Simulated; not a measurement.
**AlCo3: a scan of the volume**

Aim, for AlCo3: follow the energy without spin against volume.

Computed with an electronic-structure code (DFT r2SCAN, scalar-relativistic, plane waves, PAW, unless a step's input says otherwise).

5 further runs of the same task are left out: 4 that didn't finish, 1 set aside as unsound or not needed. Runs told in other sessions of the task aren't counted.

## (1) The system as given

The structure is cubic, space group Pm-3m (No. 221). The conventional cell has a = 3.575 Å, b = 3.575 Å, c = 3.575 Å, α = 90.00°, β = 90.00°, γ = 90.00°. Around Al (site symmetry m-3m) lie 12 Co at 2.53 Å. Around Co (site symmetry 4/mmm) lie 4 Al at 2.53 Å and 8 Co at 2.53 Å.

Structure file:

```cif
data_structure
_symmetry_space_group_name_H-M 'Pm-3m'
_symmetry_Int_Tables_number 221
_cell_length_a 3.5749
_cell_length_b 3.5749
_cell_length_c 3.5749
_cell_angle_alpha 90.000
_cell_angle_beta 90.000
_cell_angle_gamma 90.000
_cell_volume 45.69
loop_
_atom_site_label
_atom_site_type_symbol
_atom_site_symmetry_multiplicity
_atom_site_Wyckoff_symbol
_atom_site_fract_x
_atom_site_fract_y
_atom_site_fract_z
_atom_site_occupancy
Al1 Al 1 a 0.00000 0.00000 0.00000 1
Co1 Co 3 c 0.50000 0.50000 0.00000 1
```

Source of the structure: the Materials Project (structure only). It is taken as it stands there.

## (2) The base run, which the others are set against

input.yaml

```yaml
crystal:
  lattice:
    - [3.574948, 0.0, 0.0]
    - [0.0, 3.574948, 0.0]
    - [0.0, 0.0, 3.574948]
  atoms:
    - { symbol: Al, position: [0.0, 0.0, 0.0] }
    - { symbol: Co, position: [0.5, 0.5, 0.0], spin: 1.81 }
    - { symbol: Co, position: [0.5, 0.0, 0.5], spin: 1.81 }
    - { symbol: Co, position: [0.0, 0.5, 0.5], spin: 1.81 }
basis:
  ecutwfc: 500
kpoints:
  mp_grid: { grid: [12, 12, 12] }
hamiltonian:
  xc: r2scan
scf:
  occupations: { method: gaussian, width: 0.1 }
output:
  forces: true
  stress: true
  eigenvalues: true
  populations: true
  write_density: true
  write_potential: true
  elf: true
  volumetric_format: npy
magnetization:
  spin_polarized: true
```


## (3) V/V0 = 0.8, start: no spin polarisation

input.yaml

```yaml
crystal:
  lattice:
    - [3.3186877435, 0.0, 0.0]
    - [0.0, 3.3186877435, 0.0]
    - [0.0, 0.0, 3.3186877435]
  atoms:
    - { symbol: Al, position: [0.0, 0.0, 0.0] }
    - { symbol: Co, position: [0.5, 0.5, 0.0] }
    - { symbol: Co, position: [0.5, 0.0, 0.5] }
    - { symbol: Co, position: [0.0, 0.5, 0.5] }
basis:
  ecutwfc: 500
kpoints:
  mp_grid: { grid: [12, 12, 12] }
hamiltonian:
  xc: r2scan
scf:
  occupations: { method: gaussian, width: 0.1 }
  lower_state_search: "off"
output:
  forces: true
  stress: true
  eigenvalues: true
  write_density: true
  write_potential: true
  elf: true
  volumetric_format: npy
```

Launch:

```sh
$ dft run input.yaml --threads 1 --pin off --max-ram 2560MiB --backend cpu --events-out ev --progress --plain --runs-dir out
```

Log:

```text
Warning: RAYON_NUM_THREADS=1 ignored (pool sized by the plan → 1); use --threads N
Engine: dft, aarch64-unknown-linux-gnu
Pseudopotentials: kind: paw
Pseudopotential: Al, paw, valence charge 3, recommended cutoff 500 eV (meta_gga), Al.paw
Pseudopotential: Co, paw, valence charge 17, recommended cutoff 500 eV (meta_gga), Co.paw
Functional definition: r2SCAN
  parameter k0 = 0.174
  parameter k1 = 0.065
  parameter a1 = 4.9479
  exchange = r2scan_x(k0 = k0, k1 = k1, a1 = a1)
  correlation = r2scan_c
Crystal: 4 atoms, lattice volume = 36.551 Å³
Basis set: ecut = 500 eV, 925 PW (Γ), exchange–correlation on 100×100×100 points (64 copies of the dense FFT grid, shifted against one another)
Bands: 33, of which v1, the nominal top of the filled ones, is band 27 counted from 1 (26 counted from 0)
Symmetry: 48 space group operations
Space group: Pm-3m (ITA 221), of the structure as read, at distance tolerance 3.3e-5 Å
k-points: 84 of 1728
Non-local potential: Al, projectors of the file, l = 0: 2, l = 1: 2, l = 2: 1
Non-local potential: Co, projectors of the file, l = 0: 3, l = 1: 2, l = 2: 3, l = 3: 1
PAW form: soft (Blöchl's): semilocal exchange-correlation on the pseudo side does not see the compensation charge
PAW frozen core: Al, regenerated for the run's functional (the file was generated under x = pbe(κ = 0.804, μ = 0.2195149727645171), c = pbe(β = 0.06672455060314922))
PAW frozen core: Co, regenerated for the run's functional (the file was generated under x = pbe(κ = 0.804, μ = 0.2195149727645171), c = pbe(β = 0.06672455060314922))
PAW one-centre angular grid: Al, 302 points (default); XC on 160 Gauss nodes
PAW one-centre angular grid: Co, 590 points (default); XC on 160 Gauss nodes
Initial density: superposition of atomic densities (neutral atoms: chi_scale 0, normalization atom), corrected by the library's trained network
Initial wavefunctions: pseudopotential atomic-orbital guess
Functional: x = r2scan, c = r2scan; τ floored in thin density (d = 2e-4 eV/Å³)
SCF iter   1: F=-15933.872801 eV  HF=-15933.699960 eV  |F-HF|=1.73e-1  |Δ(HF+E_count)|=         —  Δρ=1.66e-2  dr2=3.45e-2  dr2_τ=1.67e-1  ethr=1.77e-3  ⟨swp⟩=6.0  Hψ=11298  notcnv=0
preconditioner: auto → Kerker (q_TF=auto, 2.912 Å⁻¹)  [metal: Δε(μ)=0.008 eV  Ē_g=7.048 eV  σ=0.100 eV  W_gap=0.05  n_scr=18 (ndim 8)  ℏωp=33.6 eV  f_vac=0.004  D(μ)=5.02/eV (n_scr^D=80)]
SCF iter   2: F=-15933.883429 eV  HF=-15933.885964 eV  |F-HF|=2.53e-3  |Δ(HF+E_count)|=   1.86e-1  Δρ=9.66e-3  dr2=1.61e-2  dr2_τ=8.63e-4  ethr=6.39e-5  ⟨swp⟩=2.0  Hψ=6042  notcnv=0  defer=85
SCF iter   3: F=-15933.875363 eV  HF=-15933.893805 eV  |F-HF|=1.84e-2  |Δ(HF+E_count)|=   7.84e-3  Δρ=1.11e-2  dr2=2.22e-2  dr2_τ=1.63e-4  ethr=2.99e-5  ⟨swp⟩=2.1  Hψ=5706  notcnv=0  defer=85
SCF iter   4: F=-15933.890455 eV  HF=-15933.890485 eV  |F-HF|=2.99e-5  |Δ(HF+E_count)|=   3.32e-3  Δρ=2.31e-3  dr2=8.66e-4  dr2_τ=6.31e-5  ethr=2.99e-5  ⟨swp⟩=2.0  Hψ=4530  notcnv=0  defer=85
SCF iter   5: F=-15933.890617 eV  HF=-15933.890798 eV  |F-HF|=1.81e-4  |Δ(HF+E_count)|=   3.13e-4  Δρ=1.46e-3  dr2=4.15e-4  dr2_τ=7.19e-6  ethr=1.60e-6  ⟨swp⟩=2.4  Hψ=4648  notcnv=0  defer=85
SCF iter   6: F=-15933.890781 eV  HF=-15933.890783 eV  |F-HF|=2.12e-6  |Δ(HF+E_count)|=   1.50e-5  Δρ=2.04e-4  dr2=1.18e-5  dr2_τ=3.46e-7  ethr=7.69e-7  ⟨swp⟩=2.0  Hψ=4130  notcnv=0  defer=85
SCF iter   7: F=-15933.890777 eV  HF=-15933.890782 eV  |F-HF|=4.42e-6  |Δ(HF+E_count)|=   9.77e-7  Δρ=1.68e-4  dr2=6.23e-6  dr2_τ=3.20e-7  ethr=2.18e-8  ⟨swp⟩=2.0  Hψ=4793  notcnv=0  defer=85
SCF iter   8: F=-15933.890781 eV  HF=-15933.890781 eV  |F-HF|=3.10e-8  |Δ(HF+E_count)|=   9.15e-7  Δρ=2.69e-5  dr2=9.68e-8  dr2_τ=3.78e-8  ethr=1.85e-10  ⟨swp⟩=11.0  Hψ=21021  notcnv=0
SCF 1 converged in 8 iterations: F = -15933.890781 eV  dr2 = 9.68e-8
SCF converged after 8 iterations
Free energy (F): -15933.890781 eV
Harris-Foulkes:  -15933.890781 eV  (|F-HF|=3.10e-8)
Internal energy: -15933.865192 eV  (E = F + TS)
E sigma→0 (E₀):  -15933.877987 eV
Entropy (-TS):   -0.025589 eV (-6.397 meV/atom)
Fermi energy:    20.392832 eV
--- Per-component energies (eV) ---
  E_band       = -659.586697
  E_kinetic    = 1421.438011
  E_local      = -9157.534596  (includes V_loc(G=0)·N_el)
  E_nonlocal   = 1383.646771
  E_hartree    = 3963.495857
  E_xc         = -520.696980
  E_vxc        = -738.032804  (∫ρ·V_xc dr)
  E_paw        = -5053.001539  (= ΣΔE_a)
  E_vpaw       = -1543.104499  (= ΣTr[D̂ρ^β])
  E_aug_tail   = 0.000097  (compensation charges beyond the density's cutoff)
  E_vtau       = 46.975379  (kinetic-family band-sum trace: ∫τ·v_τ [+ j·A + Jᵃ·Aᵃ] dr)
  E_ewald      = -7970.267087
  E_core_change = -0.945727  (= ΣΔE_core)
  E_smearing   = -0.025589  (= −TS)
  E_closure    = -0.000000  (closes the sum)
  Σ components = -15933.890781   (vs F -15933.890781, Δ=0.00e0)
--- Forces (eV/Å), atoms counted from 1 ---
  atom   1  Al    -0.00000000     0.00000000    -0.00000000
  atom   2  Co     0.00000000     0.00000000    -0.00000000
  atom   3  Co     0.00000000    -0.00000000    -0.00000000
  atom   4  Co     0.00000000     0.00000000    -0.00000000
  max |Σ_I F_I| component: 1.41e-28 eV/Å
--- Stress (GPa, compression-positive) ---
       51.188572       0.000000       0.000000
        0.000000      51.188572       0.000000
        0.000000       0.000000      51.188572
  P = ⅓ Tr σ = 51.1886 GPa (511.886 kbar)
--- Band table (eV; the first three rows and the last of 84) ---
  k-point 0: bands = ["-77.9652", "-77.8473", "-77.8473", "-39.9795", "-39.9795", "-39.9795", "-39.7266", "-39.7266", "-39.7266", "-39.5558", "-39.5558", "-39.5558", "8.6537", "14.4762", "15.6460", "15.6460", "16.2519", "16.2519", "16.2519", "19.2537", "19.2537", "19.2537", "20.4300", "20.4300", "21.2244", "21.6292", "21.6292", "21.6292", "21.6956", "21.6956", "21.6956", "29.4698", "29.4698"]
  k-point 1: bands = ["-77.9634", "-77.8491", "-77.8473", "-39.9753", "-39.9753", "-39.9731", "-39.7279", "-39.7279", "-39.7271", "-39.5635", "-39.5587", "-39.5587", "8.7594", "14.5266", "15.5911", "15.7250", "16.2746", "16.2746", "16.2851", "19.1748", "19.1748", "19.2129", "20.3492", "20.4312", "21.0562", "21.0562", "21.1715", "21.3763", "21.6293", "22.4061", "22.4061", "29.4151", "29.7590"]
  k-point 2: bands = ["-77.9581", "-77.8542", "-77.8473", "-39.9633", "-39.9633", "-39.9541", "-39.7318", "-39.7318", "-39.7285", "-39.5858", "-39.5669", "-39.5669", "9.0731", "14.6477", "15.4183", "15.9535", "16.3398", "16.3398", "16.3810", "18.9702", "18.9702", "19.0963", "20.0766", "20.4306", "20.5752", "20.5752", "20.7059", "21.0175", "21.6297", "23.2800", "23.2800", "29.2596", "30.2102"]
  k-point 83: bands = ["-77.8856", "-77.8856", "-77.8856", "-40.1048", "-39.9541", "-39.9541", "-39.9541", "-39.5834", "-39.5834", "-39.5834", "-39.5608", "-39.5608", "13.3041", "15.5447", "15.5447", "15.5447", "17.9682", "17.9682", "17.9682", "18.2875", "18.2875", "18.2875", "19.1769", "19.1769", "19.1769", "19.7164", "19.7164", "20.1766", "21.3016", "21.3016", "21.3016", "26.5417", "27.0050"]
```

Run time: 22 s. Hardware: 1 thread of Arm Neoverse V1, shared host; peak memory 0.43 GiB.

Density in a lattice plane of the grid's cell (edges 3.32 and 3.32 Å, at 0.000 of the third edge), which holds Al and Co.

Ten even steps from ' ' (0.06 e/Å³) to '@' (47.41 e/Å³):
```
                                                
                                                
                                                
                                                
                                                
                                                
                      ......                    
                  ..::--==--::..                
                ..::==##%%##==::..              
                ..::++%%@@%%++::..              
                ..::==##%%##==::..              
                  ..::--==--::..                
                      ......                    
                                                
                                                
                                                
                                                
                                                
                                                
                                                
```
Columns run along the first of these edges and rows up along the second, over one cell in 24 and 20 even steps from the bottom left corner. Atoms in the plane (fractional): Al at (0.00, 0.00), Co at (0.50, 0.50).

ELF in the same plane.

Ten even steps from '0' (0.01) to '9' (0.98):
```
000001344433333444310000
000012344433333444321000
000123443322222334432100
112234433221112233443221
233444322211111222344433
444443222222322222234444
444432222345554322223444
443322223578887532222334
333321124689998642112333
333321124799999742112333
333321124689998642112333
443322223578887532222334
444432222345554322223444
444443222222322222234444
233444322211111222344433
112234433221112233443221
000123443322222334432100
000012344433333444321000
000001344433333444310000
000001244443334444210000
```
Columns run along the first of these edges and rows up along the second, over one cell in 24 and 20 even steps from the bottom left corner. Atoms in the plane (fractional): Al at (0.00, 0.00), Co at (0.50, 0.50).

Both are smooth fields of the valence electrons: close to the nuclei they are not physical.

Maxima of ELF outside the ion cores: 0.51 beside Al, off the lines to its neighbours, 1.0 Å from Al.

This run gives -3983.4695 eV/atom at zero smearing, pressure 51.19 GPa and no gap on the mesh.

## (4) V/V0 = 0.86, start: no spin polarisation

input.yaml: that of step 3 with these lines changed.

```diff
@@ -2,5 +2,5 @@
   lattice:
-    - [3.3186877435, 0.0, 0.0]
-    - [0.0, 3.3186877435, 0.0]
-    - [0.0, 0.0, 3.3186877435]
+    - [3.3996630848, 0.0, 0.0]
+    - [0.0, 3.3996630848, 0.0]
+    - [0.0, 0.0, 3.3996630848]
   atoms:
@@ -23,5 +23 @@
   eigenvalues: true
-  write_density: true
-  write_potential: true
-  elf: true
-  volumetric_format: npy
```

Launch:

```sh
$ dft run input.yaml --threads 1 --pin off --max-ram 2560MiB --backend cpu --events-out ev --progress --plain --runs-dir out
```

Log (excerpt; [...] marks lines left out):

```text
[...]
SCF converged after 9 iterations
Free energy (F): -15934.516254 eV
[...]
E sigma→0 (E₀):  -15934.502179 eV
Entropy (-TS):   -0.028150 eV (-7.037 meV/atom)
Fermi energy:    18.716087 eV
[...]
--- Forces (eV/Å), atoms counted from 1 ---
  atom   1  Al     0.00000000     0.00000000     0.00000000
  atom   2  Co     0.00000000     0.00000000    -0.00000000
  atom   3  Co     0.00000000    -0.00000000    -0.00000000
  atom   4  Co     0.00000000    -0.00000000     0.00000000
[...]
--- Stress (GPa, compression-positive) ---
       23.558303       0.000000       0.000000
        0.000000      23.558303       0.000000
        0.000000       0.000000      23.558303
  P = ⅓ Tr σ = 23.5583 GPa (235.583 kbar)
--- Band table (eV; the first three rows and the last of 84) ---
[...]
```

It took 18 s on 1 thread of Arm Neoverse V1, shared host; peak memory 0.44 GiB.

Read-out: -3983.6255 eV/atom at zero smearing, pressure 23.56 GPa and no gap on the mesh.

## (5) V/V0 = 0.92, start: no spin polarisation

input.yaml: that of step 4 with these lines changed.

```diff
@@ -2,5 +2,5 @@
   lattice:
-    - [3.3996630848, 0.0, 0.0]
-    - [0.0, 3.3996630848, 0.0]
-    - [0.0, 0.0, 3.3996630848]
+    - [3.4769544791, 0.0, 0.0]
+    - [0.0, 3.4769544791, 0.0]
+    - [0.0, 0.0, 3.4769544791]
   atoms:
```

Launch:

```sh
$ dft run input.yaml --threads 1 --pin off --max-ram 2560MiB --backend cpu --events-out ev --progress --plain --runs-dir out
```

Log (excerpt; [...] marks lines left out):

```text
Warning: RAYON_NUM_THREADS=1 ignored (pool sized by the plan → 1); use --threads N
[...]
Pseudopotentials: kind: paw
Pseudopotential: Al, paw, valence charge 3, recommended cutoff 500 eV (meta_gga), Al.paw
Pseudopotential: Co, paw, valence charge 17, recommended cutoff 500 eV (meta_gga), Co.paw
Functional definition: r2SCAN
[...]
Crystal: 4 atoms, lattice volume = 42.034 Å³
Basis set: ecut = 500 eV, 1045 PW (Γ), exchange–correlation on 108×108×108 points (64 copies of the dense FFT grid, shifted against one another)
Bands: 33, of which v1, the nominal top of the filled ones, is band 27 counted from 1 (26 counted from 0)
Symmetry: 48 space group operations
Space group: Pm-3m (ITA 221), of the structure as read, at distance tolerance 3.5e-5 Å
k-points: 84 of 1728
[...]
SCF iter   1: F=-15934.720282 eV  HF=-15934.595930 eV  |F-HF|=1.24e-1  |Δ(HF+E_count)|=         —  Δρ=1.78e-2  dr2=4.73e-2  dr2_τ=1.10e-1  ethr=1.77e-3  ⟨swp⟩=6.0  Hψ=10820  notcnv=0
[...]
SCF iter   8: F=-15934.743603 eV  HF=-15934.743603 eV  |F-HF|=4.22e-8  |Δ(HF+E_count)|=   1.53e-6  Δρ=1.28e-5  dr2=7.20e-8  dr2_τ=4.14e-9  ethr=1.85e-10  ⟨swp⟩=7.4  Hψ=14259  notcnv=0
[...]
SCF converged after 8 iterations
Free energy (F): -15934.743603 eV
[...]
E sigma→0 (E₀):  -15934.728208 eV
Entropy (-TS):   -0.030790 eV (-7.697 meV/atom)
Fermi energy:    17.254247 eV
[...]
--- Forces (eV/Å), atoms counted from 1 ---
  atom   1  Al    -0.00000000     0.00000000     0.00000000
  atom   2  Co     0.00000000    -0.00000000     0.00000000
  atom   3  Co     0.00000000    -0.00000000    -0.00000000
  atom   4  Co     0.00000000     0.00000000    -0.00000000
[...]
--- Stress (GPa, compression-positive) ---
        4.147076       0.000000       0.000000
        0.000000       4.147076       0.000000
        0.000000       0.000000       4.147076
  P = ⅓ Tr σ = 4.1471 GPa (41.471 kbar)
--- Band table (eV; the first three rows and the last of 84) ---
[...]
```

It took 18 s on 1 thread of Arm Neoverse V1, shared host; peak memory 0.46 GiB.

This run gives -3983.6821 eV/atom at zero smearing, pressure 4.15 GPa and no gap on the mesh.

## (6) V/V0 = 0.96, start: no spin polarisation

input.yaml: that of step 5 with these lines changed.

```diff
@@ -2,5 +2,5 @@
   lattice:
-    - [3.4769544791, 0.0, 0.0]
-    - [0.0, 3.4769544791, 0.0]
-    - [0.0, 0.0, 3.4769544791]
+    - [3.5266319691, 0.0, 0.0]
+    - [0.0, 3.5266319691, 0.0]
+    - [0.0, 0.0, 3.5266319691]
   atoms:
```

Launch:

```sh
$ dft run input.yaml --threads 1 --pin off --max-ram 2560MiB --backend cpu --events-out ev --progress --plain --runs-dir out
```

Log (excerpt; [...] marks lines left out):

```text
Warning: RAYON_NUM_THREADS=1 ignored (pool sized by the plan → 1); use --threads N
[...]
Pseudopotentials: kind: paw
Pseudopotential: Al, paw, valence charge 3, recommended cutoff 500 eV (meta_gga), Al.paw
Pseudopotential: Co, paw, valence charge 17, recommended cutoff 500 eV (meta_gga), Co.paw
Functional definition: r2SCAN
[...]
Crystal: 4 atoms, lattice volume = 43.861 Å³
Basis set: ecut = 500 eV, 1141 PW (Γ), exchange–correlation on 108×108×108 points (64 copies of the dense FFT grid, shifted against one another)
Bands: 33, of which v1, the nominal top of the filled ones, is band 27 counted from 1 (26 counted from 0)
Symmetry: 48 space group operations
Space group: Pm-3m (ITA 221), of the structure as read, at distance tolerance 3.5e-5 Å
k-points: 84 of 1728
[...]
SCF iter   1: F=-15934.709049 eV  HF=-15934.595370 eV  |F-HF|=1.14e-1  |Δ(HF+E_count)|=         —  Δρ=1.79e-2  dr2=5.03e-2  dr2_τ=1.02e-1  ethr=1.77e-3  ⟨swp⟩=6.0  Hψ=10626  notcnv=0
[...]
SCF iter   9: F=-15934.733752 eV  HF=-15934.733752 eV  |F-HF|=6.20e-9  |Δ(HF+E_count)|=   1.03e-8  Δρ=5.45e-6  dr2=1.10e-8  dr2_τ=2.31e-10  ethr=1.85e-10  ⟨swp⟩=7.7  Hψ=11240  notcnv=0
[...]
SCF converged after 9 iterations
Free energy (F): -15934.733752 eV
[...]
E sigma→0 (E₀):  -15934.717460 eV
Entropy (-TS):   -0.032583 eV (-8.146 meV/atom)
Fermi energy:    16.379764 eV
[...]
--- Forces (eV/Å), atoms counted from 1 ---
  atom   1  Al     0.00000000     0.00000000     0.00000000
  atom   2  Co     0.00000000    -0.00000000    -0.00000000
  atom   3  Co     0.00000000    -0.00000000    -0.00000000
  atom   4  Co     0.00000000    -0.00000000    -0.00000000
[...]
--- Stress (GPa, compression-positive) ---
       -5.499996      -0.000000       0.000000
       -0.000000      -5.499996       0.000000
        0.000000       0.000000      -5.499996
  P = ⅓ Tr σ = -5.5000 GPa (-55.000 kbar)
--- Band table (eV; the first three rows and the last of 84) ---
[...]
```

Run time: 19 s. Hardware: 1 thread of Arm Neoverse V1, shared host; peak memory 0.47 GiB.

Result: -3983.6794 eV/atom at zero smearing, pressure -5.50 GPa and no gap on the mesh.

(Part 1 of 2 ends here.)
